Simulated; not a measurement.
# TiO2: P on a O site, part 2 of 3

What does P on a O site do to the electrons of TiO2 (C2/m host)? The defect is relaxed in a supercell and its densities are compared with the perfect crystal's.

DFT PBE, scalar-relativistic, plane waves, PAW. Earlier steps stand in the parts before.

**4. The neutral defect**

input.yaml

```yaml
crystal:
  lattice:
    - [0.0, -7.533873, 0.0]
    - [-4.225251, -1.883468, -6.328967]
    - [8.081903, -1.883468, -6.328967]
  atoms:
    - { symbol: Ti, position: [0.178712704, 0.8349524102, 0.4411010038] }
    - { symbol: Ti, position: [0.6779093557, 0.8349491568, 0.4452376813] }
    - { symbol: Ti, position: [0.4237416054, 0.3348253972, 0.9497782102] }
    - { symbol: Ti, position: [0.9259085134, 0.3320206904, 0.9487472031] }
    - { symbol: Ti, position: [0.1589203336, 0.5530900768, 0.7404244776], spin: 0.2 }
    - { symbol: Ti, position: [0.4271129272, 0.0377013977, 0.2443651922] }
    - { symbol: Ti, position: [0.6682191999, 0.5511470618, 0.7473616784], spin: 0.06 }
    - { symbol: Ti, position: [0.9252761808, 0.0365901163, 0.244348286] }
    - { symbol: Ti, position: [0.0626977819, 0.6402362362, 0.0732377219], spin: 0.2 }
    - { symbol: Ti, position: [0.5700552313, 0.6575531322, 0.0523419103] }
    - { symbol: Ti, position: [0.3241597796, 0.1773216635, 0.5492804115] }
    - { symbol: Ti, position: [0.8128129116, 0.1735643159, 0.5523939985] }
    - { symbol: Ti, position: [0.0726030481, 0.9775053385, 0.7329582198], spin: 0.2 }
    - { symbol: Ti, position: [0.328214983, 0.4511949267, 0.2569877916] }
    - { symbol: Ti, position: [0.5736553124, 0.9604118919, 0.750439906] }
    - { symbol: Ti, position: [0.8174742238, 0.4490913119, 0.2599720038] }
    - { symbol: P, position: [0.2039644982, 0.7740778832, 0.8845796836], spin: 0.23 }
    - { symbol: O, position: [0.3520482791, 0.2469372175, 0.3677104613] }
    - { symbol: O, position: [0.5969487233, 0.7630067825, 0.8742936532] }
    - { symbol: O, position: [0.8377154085, 0.2523996985, 0.3729546263] }
    - { symbol: O, position: [0.1756089618, 0.0048663801, 0.2816670561] }
    - { symbol: O, position: [0.6745152829, 0.0016022886, 0.2834576901] }
    - { symbol: O, position: [0.4117280014, 0.5338758345, 0.7952413259], spin: 0.08 }
    - { symbol: O, position: [0.9211536337, 0.515246166, 0.7849959102] }
    - { symbol: O, position: [-0.0060037666, 0.8525427969, 0.1387715042] }
    - { symbol: O, position: [0.4986118296, 0.8537559393, 0.1326237472] }
    - { symbol: O, position: [0.2668322926, 0.3782978115, 0.6252049647] }
    - { symbol: O, position: [0.7359974093, 0.372235383, 0.6326244793] }
    - { symbol: O, position: [0.1363924693, 0.7524602933, 0.6223491172] }
    - { symbol: O, position: [0.4133378385, 0.2295129635, 0.1223787782] }
    - { symbol: O, position: [0.651346351, 0.7481060786, 0.6270814519] }
    - { symbol: O, position: [0.9031246294, 0.2367578613, 0.1258253237] }
    - { symbol: O, position: [0.0836060586, 0.1096828876, 0.5551165334] }
    - { symbol: O, position: [0.3423946494, 0.5671421762, 0.0760678733] }
    - { symbol: O, position: [0.5899539149, 0.0947498634, 0.554913478] }
    - { symbol: O, position: [0.8328682398, 0.5848552887, 0.0652892213] }
    - { symbol: O, position: [0.2476558104, 0.6298322985, 0.3698735684] }
    - { symbol: O, position: [0.7508368287, 0.6307084831, 0.3713559777] }
    - { symbol: O, position: [0.4949027875, 0.1431576462, 0.8614362252] }
    - { symbol: O, position: [0.9929821554, 0.1420503646, 0.8613092089] }
    - { symbol: O, position: [0.1579433855, 0.4063952369, 0.9404118118] }
    - { symbol: O, position: [0.4124867875, 0.9015448959, 0.4349010845] }
    - { symbol: O, position: [0.6592419848, 0.4114746992, 0.9357145315] }
    - { symbol: O, position: [0.9123254543, 0.9076790763, 0.4336971632] }
    - { symbol: O, position: [0.0746505518, 0.4721780797, 0.2248099655] }
    - { symbol: O, position: [0.5755941274, 0.4862466186, 0.2200835215] }
    - { symbol: O, position: [0.329750045, 1.0102546656, 0.6991392232] }
    - { symbol: O, position: [0.8188493092, 0.9990606934, 0.7103211242] }
magnetization:
  spin_polarized: true
basis:
  ecutwfc: 420
  fft_grid_basis: typed
kpoints:
  mp_grid: { grid: [2, 2, 1] }
hamiltonian:
  xc: pbe
  pseudopotentials: { kind: paw }
scf:
  occupations: { method: gaussian, width: 0.05 }
output:
  forces: true
  stress: false
  eigenvalues: true
  bader: true
  write_density: true
  volumetric_format: npy
  populations: true
```

Launch:

```
dft run input.yaml --threads 4 --pin off --max-ram 10240MiB --backend cpu --events-out ev --progress --plain --runs-dir out
```

Log:

```text
Warning: RAYON_NUM_THREADS=4 ignored (pool sized by the plan → 4); use --threads N
Engine: dft, x86_64-unknown-linux-gnu
Pseudopotentials: kind: paw
Pseudopotential: Ti, paw, valence charge 12, recommended cutoff 420 eV (normal), Ti.paw
Pseudopotential: P, paw, valence charge 5, recommended cutoff 420 eV (normal), P.paw
Pseudopotential: O, paw, valence charge 6, recommended cutoff 420 eV (normal), O.paw
Functional definition: PBE
  parameter kappa = 0.804
  parameter beta = 0.06672455060314922
  exchange = pbe_x(kappa = kappa, mu = beta*pi^2/3)
  correlation = pbe_c(beta = beta)
Crystal: 48 atoms, lattice volume = 586.825 Å³
Basis set: ecut = 420 eV, 11453 PW (Γ), exchange–correlation on 108×108×144 points (8 copies of the dense FFT grid, shifted against one another)
Bands: 240, of which v1, the nominal top of the filled ones, is band 192 counted from 1 (191 counted from 0)
Symmetry: 1 space group operations
Space group: P1 (ITA 1), of the structure as read, at distance tolerance 8.4e-5 Å
Magnetic group: BNS 1.1 (UNI 1), of the structure as read, at distance tolerance 8.4e-5 Å
k-points: 4
Non-local potential: Ti, projectors of the file, l = 0: 3, l = 1: 2, l = 2: 3, l = 3: 1
Non-local potential: P, projectors of the file, l = 0: 2, l = 1: 2, l = 2: 2
Non-local potential: O, projectors of the file, l = 0: 2, l = 1: 2, l = 2: 1
PAW form: soft (Blöchl's): semilocal exchange-correlation on the pseudo side does not see the compensation charge
PAW one-centre angular grid: Ti, 590 points (default); XC on 64 Gauss nodes
PAW one-centre angular grid: P, 110 points (default); XC on 64 Gauss nodes
PAW one-centre angular grid: O, 110 points (default); XC on 64 Gauss nodes
Initial density: superposition of atomic densities (chi_scale 0.1, normalization cell, long waves kept (reshape's long-wave potential 0.41 eV rms))
Starting moments: Σ|m| = 0.97 μB on 6 of 48 sites
Initial wavefunctions: pseudopotential atomic-orbital guess
Functional: x = pbe(κ = 0.804, μ = 0.2195149727645171), c = pbe(β = 0.06672455060314922)
SCF iter   1: F=—  HF=-58406.242742 eV  |F-HF|=—  |Δ(HF+E_count)|=         —  Δρ=3.03e-2 (↑2.93e-2 ↓3.03e-2)  dr2=2.74e1  dr2_m=4.52e-2  M=0.757 μB ∫|m|=0.776 μB  β_m=0.30  ethr=3.10e-3  ⟨swp⟩=6.0  Hψ=7229  notcnv=0  defer=15
Mixer restart at iter 1: flushing history
preconditioner: auto → Kerker (q_TF=auto, 2.541 Å⁻¹)  [metal: Δε(μ)=0.026 eV  Ē_g=9.827 eV  σ=0.050 eV  W_gap=0.28  n_scr=158 (ndim 8)  ℏωp=24.5 eV  f_vac=0.041  D(μ)=7.98/eV (n_scr^D=36)]
spin=Collinear: Kerker preconditioning applied to the charge; magnetization (m = ρ↑ − ρ↓) channel mixes plain (no charge-response kernel on spin).
SCF iter   2: F=—  HF=-58404.491901 eV  |F-HF|=—  |Δ(HF+E_count)|=    1.75e0  Δρ=2.14e-2 (↑2.06e-2 ↓2.14e-2)  dr2=1.63e1  dr2_m=3.90e-2  M=0.953 μB ∫|m|=0.975 μB  β_m=0.57  ethr=3.10e-3  ⟨swp⟩=2.0  Hψ=2252  notcnv=0  defer=340
[... 1 line left out ...]
spin=Collinear: Resta preconditioning applied to the charge; magnetization (m = ρ↑ − ρ↓) channel mixes plain (no charge-response kernel on spin).
[... 14 lines left out ...]
SCF iter  17: F=—  HF=-58403.789728 eV  |F-HF|=—  |Δ(HF+E_count)|=   2.83e-7  Δρ=2.67e-6 (↑2.67e-6 ↓2.65e-6)  dr2=2.41e-7  dr2_m=8.16e-11  M=1.000 μB ∫|m|=1.074 μB  β_m=0.78  ethr=1.44e-10  ⟨swp⟩=2.0  Hψ=2738  notcnv=0  defer=325
SCF iter  18: F=—  HF=-58403.789728 eV  |F-HF|=—  |Δ(HF+E_count)|=   1.07e-7  Δρ=2.20e-6 (↑2.20e-6 ↓2.13e-6)  dr2=1.26e-7  dr2_m=5.03e-10  M=1.000 μB ∫|m|=1.074 μB  β_m=0.66  ethr=6.30e-11  ⟨swp⟩=2.0  Hψ=2758  notcnv=0  defer=325
SCF iter  19: F=-58403.789728 eV  HF=-58403.789728 eV  |F-HF|=4.51e-9  |Δ(HF+E_count)|=   9.44e-9  Δρ=8.11e-7 (↑8.11e-7 ↓7.47e-7)  dr2=2.58e-8  dr2_m=2.78e-10  M=1.000 μB ∫|m|=1.074 μB  ethr=2.61e-11  ⟨swp⟩=12.0  Hψ=8698  notcnv=0
SCF 1 converged in 19 iterations: F = -58403.789728 eV  dr2 = 2.58e-8
SCF converged after 19 iterations
Magnetization: 1.0000 μB (192.0000 up, 191.0000 down)
Absolute magnetization: 1.0820 μB (∫|ρ↑−ρ↓|, with the PAW one-centre terms)
Spin contamination: 0.0040 ħ² per cell (⟨S²⟩ above its minimum at these occupations)
Per-site moments (μB) at R_I (Å): [(0.005271584925565587, 0.7313802797872127), (0.0034521461348096445, 0.7344050850998678), (0.009720984324524761, 0.7320989273671359), (0.02039467296254679, 0.725346141722222), (0.03543820780707527, 0.7646147158969973), (0.0012491083052610795, 0.7631674291564212), (0.05913543034879068, 0.7700792800394676), (0.014592074606159093, 0.7568510815764045), (0.009540709772257065, 0.7410253285775127), (0.0005716540269161053, 0.7256702993373829), (0.004115629136986477, 0.7303420646809343), (0.010080825145472915, 0.7327104553612972), (0.04027808253512519, 0.7778278704579462), (0.001615343810208045, 0.7642213054981883), (0.004222407421352963, 0.7687788560408703), (0.001998853987354252, 0.751937898842333), (0.22695182212583914, 0.9451761056497009), (0.0003857261607822999, 0.7651434842050189), (0.0007800905795769804, 0.7810865422347234), (0.0002447261346036823, 0.751937898842333), (-0.0005134476886611618, 0.7991256829905347), (-0.00011831431944769534, 0.795064945281149), (0.07701154965083011, 0.8002552758905978), (0.0033362801540858518, 0.7646147158969973), (0.009495243503309192, 0.7410253285775127), (-0.00014551547187253622, 0.7256702993373829), (-0.0002326214257654722, 0.7303420646809343), (0.0025468038047203605, 0.7327104553612972), (0.004469020755338403, 0.7709443026233798), (0.0012248746586843585, 0.7631674291564212), (-0.0007321035068932779, 0.7707561598465528), (0.0032616148187932514, 0.7739551350574313), (0.011115189769662703, 0.8188305184113845), (0.006744734379917404, 0.8141771825049203), (0.0004650744291730455, 0.791337476180282), (0.0007093536801437262, 0.7842789207652827), (0.0005491061005030786, 0.7313802797872127), (-0.00019250252859720309, 0.7344050850998678), (0.0009883233259160907, 0.7320989273671359), (0.008318586223357731, 0.725346141722222), (0.002243417894233524, 0.8069192304078345), (-0.00026325986902806664, 0.8010883944769226), (-0.00010564493620167735, 0.8167526677538997), (0.0003409956749458246, 0.8093579344307975), (0.0040398625295101544, 0.7997504250737113), (0.00042499413976653183, 0.7793558249314303), (0.004641577449103228, 0.7920660341985228), (-0.00022649455906954342, 0.7869921404080904)]
Free energy (F): -58403.789728 eV
Harris-Foulkes:  -58403.789728 eV  (|F-HF|=4.51e-9)
Internal energy: -58403.789726 eV  (E = F + TS)
E sigma→0 (E₀):  -58403.789727 eV
Entropy (-TS):   -0.000002 eV (-0.000 meV/atom)
Fermi energy:    8.781712 eV
--- Per-component energies (eV) ---
  E_band       = -3871.768454
  E_kinetic    = 9867.770697
  E_local      = -31775.186731  (includes V_loc(G=0)·N_el)
  E_nonlocal   = 1570.882250
  E_hartree    = 12602.312141
  E_xc         = -3924.215274
  E_vxc        = -4950.969226  (∫ρ·V_xc dr)
  E_paw        = -22193.958336  (= ΣΔE_a)
  E_vpaw       = -3788.972829  (= ΣTr[D̂ρ^β])
  E_aug_tail   = 0.078157  (compensation charges beyond the density's cutoff)
  E_ewald      = -24551.472630
  E_smearing   = -0.000002  (= −TS)
  E_closure    = -0.000000  (closes the sum)
  Σ components = -58403.789728   (vs F -58403.789728, Δ=0.00e0)
--- Forces (eV/Å), atoms counted from 1 ---
  atom   1  Ti     0.00481209     0.00202096     0.00833548
  atom   2  Ti     0.00938338    -0.00081201     0.02975983
  atom   3  Ti     0.02380528    -0.00443664    -0.00507843
  atom   4  Ti     0.00319430     0.00081650     0.00066961
  atom   5  Ti    -0.01068664     0.00473775    -0.00265769
  atom   6  Ti     0.00804180     0.00872246    -0.00936443
  atom   7  Ti    -0.00382377     0.00191918    -0.00731942
  atom   8  Ti     0.03288342    -0.00776972     0.02814212
  atom   9  Ti     0.00506264     0.00088266    -0.01628355
  atom  10  Ti     0.00901485     0.00089414    -0.01267659
  atom  11  Ti    -0.02020719     0.00545313     0.01114670
  atom  12  Ti    -0.00830601    -0.00340699     0.02623534
  atom  13  Ti    -0.04005221     0.01361650     0.01178214
  atom  14  Ti     0.02066061     0.00149214    -0.00193148
  atom  15  Ti    -0.00472889     0.00176648     0.00478962
  atom  16  Ti     0.00096963    -0.00362964    -0.01900846
  atom  17  P      0.01716444    -0.01722464     0.02710188
  atom  18  O     -0.01664827     0.00108061    -0.00581931
  atom  19  O     -0.00380875    -0.01394029     0.00442753
  atom  20  O      0.00782524     0.00391721    -0.00557413
  atom  21  O     -0.00047703     0.00577895     0.00152886
  atom  22  O      0.00442840    -0.00444464     0.00263145
  atom  23  O     -0.01327550     0.00048460    -0.02602335
  atom  24  O      0.00101454     0.00397834    -0.00098047
  atom  25  O     -0.00927528     0.00453490     0.01408703
  atom  26  O     -0.00451473    -0.00028093     0.00842874
  atom  27  O     -0.00968983    -0.01708390    -0.03123313
  atom  28  O     -0.00113088     0.00187981    -0.02147680
  atom  29  O      0.00867430     0.00095953     0.00012154
  atom  30  O     -0.00378842    -0.00036845     0.00516277
  atom  31  O      0.00727179     0.00602049     0.00631609
  atom  32  O     -0.03688991    -0.00273569    -0.00314722
  atom  33  O      0.00683119     0.01880058    -0.00530804
  atom  34  O      0.00687175     0.00386202    -0.00535954
  atom  35  O     -0.00347646    -0.02082759     0.00387185
  atom  36  O      0.00397600    -0.01064396     0.00779088
  atom  37  O      0.00437292    -0.00243832    -0.01308978
  atom  38  O     -0.00020768     0.00253621    -0.01588590
  atom  39  O     -0.00864281     0.00095119     0.00848287
  atom  40  O      0.00512381     0.00325952    -0.02000479
  atom  41  O     -0.00155290     0.03258934     0.00492474
  atom  42  O      0.00129372    -0.00131153    -0.00416176
  atom  43  O     -0.00455970    -0.02390863     0.00887268
  atom  44  O      0.00365294     0.00356672     0.00140317
  atom  45  O     -0.00468607     0.01151238     0.00251974
  atom  46  O      0.00360070    -0.01088696     0.00398886
  atom  47  O      0.01017060     0.00392260    -0.00537520
  atom  48  O      0.00031877    -0.00574076     0.00527951
  max |Σ_I F_I| component: 6.56e-5 eV/Å
--- Band table (eV; the first three rows and the last of 8) ---
[... 4 lines left out ...]
--- Löwdin populations: 48 sites ---
  site symbol       q [e]    m [muB]
     0     Ti     10.6705     0.0095
     1     Ti     10.6549     0.0061
     2     Ti     10.6618     0.0176
     3     Ti     10.6696     0.0344
     4     Ti     10.7312     0.0599
     5     Ti     10.6449     0.0018
     6     Ti     10.6559     0.0943
     7     Ti     10.6500     0.0231
     8     Ti     10.8428     0.0245
     9     Ti     10.6613     0.0006
    10     Ti     10.6758     0.0074
    11     Ti     10.6710     0.0175
    12     Ti     10.8483     0.0789
    13     Ti     10.6629     0.0022
    14     Ti     10.6398     0.0064
    15     Ti     10.6628     0.0035
    16      P      5.0718     0.4405
    17      O      6.6436     0.0005
    18      O      6.6546     0.0002
    19      O      6.6187     0.0003
    20      O      6.6525    -0.0006
    21      O      6.6438    -0.0001
    22      O      6.6561     0.0847
    23      O      6.6504     0.0044
    24      O      6.5426     0.0094
    25      O      6.5356    -0.0002
    26      O      6.5605     0.0000
    27      O      6.5535     0.0025
    28      O      6.6388     0.0049
    29      O      6.6255     0.0016
    30      O      6.6479    -0.0008
    31      O      6.6509     0.0038
    32      O      6.7026     0.0164
    33      O      6.6913     0.0069
    34      O      6.6913     0.0009
    35      O      6.6875     0.0004
    36      O      6.5408     0.0008
    37      O      6.5469    -0.0002
    38      O      6.5426     0.0010
    39      O      6.5388     0.0066
    40      O      6.7130     0.0025
    41      O      6.7040    -0.0003
    42      O      6.7185    -0.0003
    43      O      6.7028     0.0002
    44      O      6.6474     0.0061
    45      O      6.6409     0.0004
    46      O      6.6320     0.0048
    47      O      6.6372    -0.0008
  spilling = 0.003426 (of n_electrons = 383.000000)
--- Bader charges: 48 sites ---
  site symbol  charge [e]  shift [e]    m [muB]
     0     Ti      2.2374     0.0058     0.0077
     1     Ti      2.2515     0.0056     0.0050
     2     Ti      2.2439     0.0055     0.0148
     3     Ti      2.2334     0.0059     0.0297
     4     Ti      2.1434     0.0049     0.0517
     5     Ti      2.2703     0.0047     0.0016
     6     Ti      2.2451     0.0042     0.0810
     7     Ti      2.2570     0.0048     0.0202
     8     Ti      2.0688     0.0042     0.0197
     9     Ti      2.2451     0.0057     0.0008
    10     Ti      2.2355     0.0063     0.0061
    11     Ti      2.2383     0.0060     0.0148
    12     Ti      2.0594     0.0025     0.0676
    13     Ti      2.2539     0.0052     0.0022
    14     Ti      2.2636     0.0044     0.0057
    15     Ti      2.2516     0.0055     0.0029
    16      P     -0.4885     0.0005     0.4452
    17      O     -1.1495     0.0027     0.0008
    18      O     -1.1510     0.0020     0.0047
    19      O     -1.1287     0.0033     0.0009
    20      O     -1.1412     0.0019    -0.0002
    21      O     -1.1339     0.0021     0.0002
    22      O     -1.1275     0.0010     0.0995
    23      O     -1.1498     0.0024     0.0072
    24      O     -1.0379     0.0046     0.0179
    25      O     -1.0235     0.0048    -0.0002
    26      O     -1.0443     0.0047     0.0012
    27      O     -1.0406     0.0045     0.0075
    28      O     -1.1541     0.0023     0.0078
    29      O     -1.1227     0.0029     0.0016
    30      O     -1.1460     0.0023     0.0007
    31      O     -1.1455     0.0023     0.0045
    32      O     -1.2053     0.0012     0.0135
    33      O     -1.2028     0.0012     0.0081
    34      O     -1.1926     0.0015     0.0012
    35      O     -1.2076     0.0017     0.0023
    36      O     -1.0323     0.0048     0.0007
    37      O     -1.0335     0.0046    -0.0001
    38      O     -1.0297     0.0046     0.0028
    39      O     -1.0339     0.0048     0.0200
    40      O     -1.2138     0.0012     0.0034
    41      O     -1.1992     0.0014     0.0002
    42      O     -1.2176     0.0010     0.0021
    43      O     -1.1993     0.0013     0.0014
    44      O     -1.1405     0.0020     0.0048
    45      O     -1.1321     0.0023     0.0006
    46      O     -1.1319     0.0022     0.0059
    47      O     -1.1413     0.0022     0.0021
  estimated error of the sums over rays = 6.2e-4 e
```

It took 2 min on 4 threads of Intel Xeon 6975P-C (Granite Rapids), shared host; peak memory 3.1 GiB.

Spin density, up less down.

Spin density, up less down in a lattice plane of the grid's cell (edges 7.53 and 10.44 Å, at 0.763 of the third edge), which holds P and O.

Values in 10⁻³ e/Å³, 12 rows by 8 columns:
```
 20.49  57.91  38.39  16.28  -0.35  -0.05   0.10   1.82
  4.91  -1.51 116.73  30.36  -0.23  -0.98   0.22   0.57
  0.28  -0.54  18.11   4.94  -0.02   0.10   0.39   0.00
 -0.17   2.55  -0.17   0.18  -0.05  -0.99  -0.18  -0.04
  0.47   1.70   0.82   0.01   0.18   0.80   0.20   0.03
  0.43   3.30   1.08   0.11   0.13   1.07   0.66   0.04
  0.06   0.10   0.14   0.02  -0.01   0.66   0.73   0.03
  0.09   0.04   0.07   0.04   0   0.04   0.03   0.04
  0.61   0.11   0.01   0.01   0   0   0.01   0.28
 -0.05  -0.09  -0.03  -0.01  -0.01   0   0.01  -0.09
 -0.97  -0.51  -0.19  -0.05   0.04   0.01  -0.01   0.02
 19.29  13.18  -1.66   0.49  -0.09   0.06   0.03   1.70
```
Columns run along the first of these edges and rows up along the second, over one cell in 8 and 12 even steps from the bottom left corner. Atoms in the plane (fractional): P at (0.20, 0.88), O at (0.60, 0.87), O at (0.14, 0.62), O at (0.65, 0.63).

**How large is the moment, and where does it sit?**

The supercell carries 1.0 μB.
The unpaired spin is localised: about 75 % lies on the atoms within 3.2 Å of the site, which are 30 % of all atoms; mostly on one P atom 0.9 Å from the site (45 %), one O atom 2.7 Å from the site (10 %), one Ti atom 4.4 Å from the site (under 10 %) and one Ti atom 2.1 Å from the site (under 10 %).

Density of the defect cell less that of the perfect one in a lattice plane of the grid's cell (edges 7.53 and 10.44 Å, at 0.763 of the third edge), which holds P and O.

Ten even steps from ' ' (-5.24 e/Å³) to '@' (1.99 e/Å³):
```
****####%%##########################
++....**##%%########**##############
**..  ++##%%########**##############
##****##############################
####################################
######**############################
##%%%%++**############%%##**########
##%%@@##++################**########
####################################
######****##########################
####################################
####################################
####################################
####################################
####################################
####################################
%%##################################
####################################
**++**##############**##############
##**################################
```
Columns run along the first of these edges and rows up along the second, over one cell in 18 and 20 even steps from the bottom left corner. Atoms in the plane (fractional): P at (0.20, 0.88), O at (0.60, 0.87), O at (0.14, 0.62), O at (0.65, 0.63).

[end of part 2 of 3]
